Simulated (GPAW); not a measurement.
Runs of GPAW 26.7.0 on HfB. Symmetry: Fm-3m, No. 225, cubic system. Conventional cell: a = 4.620 Å, b = 4.620 Å, c = 4.620 Å, α = 90.00°, β = 90.00°, γ = 90.00°. Hf (site symmetry m-3m) has 6 B at 2.31 Å as nearest neighbours. Around B (site symmetry m-3m) lie 6 Hf at 2.31 Å. 

```tsv
level	potentials or basis	cell	eigensolver	target pressure	gap on the mesh (eV)	pressure (GPa)	relaxed volume (Å³/atom)
BLYP	PAW data sets generated in the run's folder for this functional, pw	relaxed	davidson	-	none	0.0	14.62
revPBE	the program's PAW data sets (release 1.2.1) made for this functional, pw	relaxed	-	-	none	0.2	(a)
LDA	the program's PAW data sets (release 1.2.1) made for this functional, pw	relaxed to 10 GPa	-	10 GPa	none	10.2	-
PBE	GPAW PAW data sets (gpaw-data 1.2.1), pw	relaxed	-	-	none	0.1	14.19
LDA	the program's PAW data sets (release 1.2.1) made for this functional, pw	relaxed to 20 GPa	-	20 GPa	none	19.8	-
```

Alike in all rows: task relaxation of cell and atoms; no spin polarisation; k mesh 10 × 10 × 10; cutoff (eV) 800; smearing fermi-dirac 0.05 eV.

Problem. Fill in the values left out.

Solution. (a) 14.40.

Caveats: the real-space grid changes only in steps as the cell moves; the volume moved by over 15 % at a fixed basis, so the end points are rough (some runs); the relaxation stopped at its first step, so nothing moved (some runs).

A k mesh can miss the band edges, and the runs leave out spin-orbit coupling on Hf.

A gap of «none» marks a metal or a gap under the smearing width.

Wall-clock times with 2 atoms in the input: LDA cell relaxation (2 runs), 27 to 68 s each; revPBE cell relaxation, 77 s; PBE cell relaxation, 78 s; BLYP cell relaxation, 2 min. They ran on one thread of Arm Neoverse V1 or Arm Neoverse V2. The times give a sense of scale, and aren't a controlled comparison. The hosts were shared with other jobs.
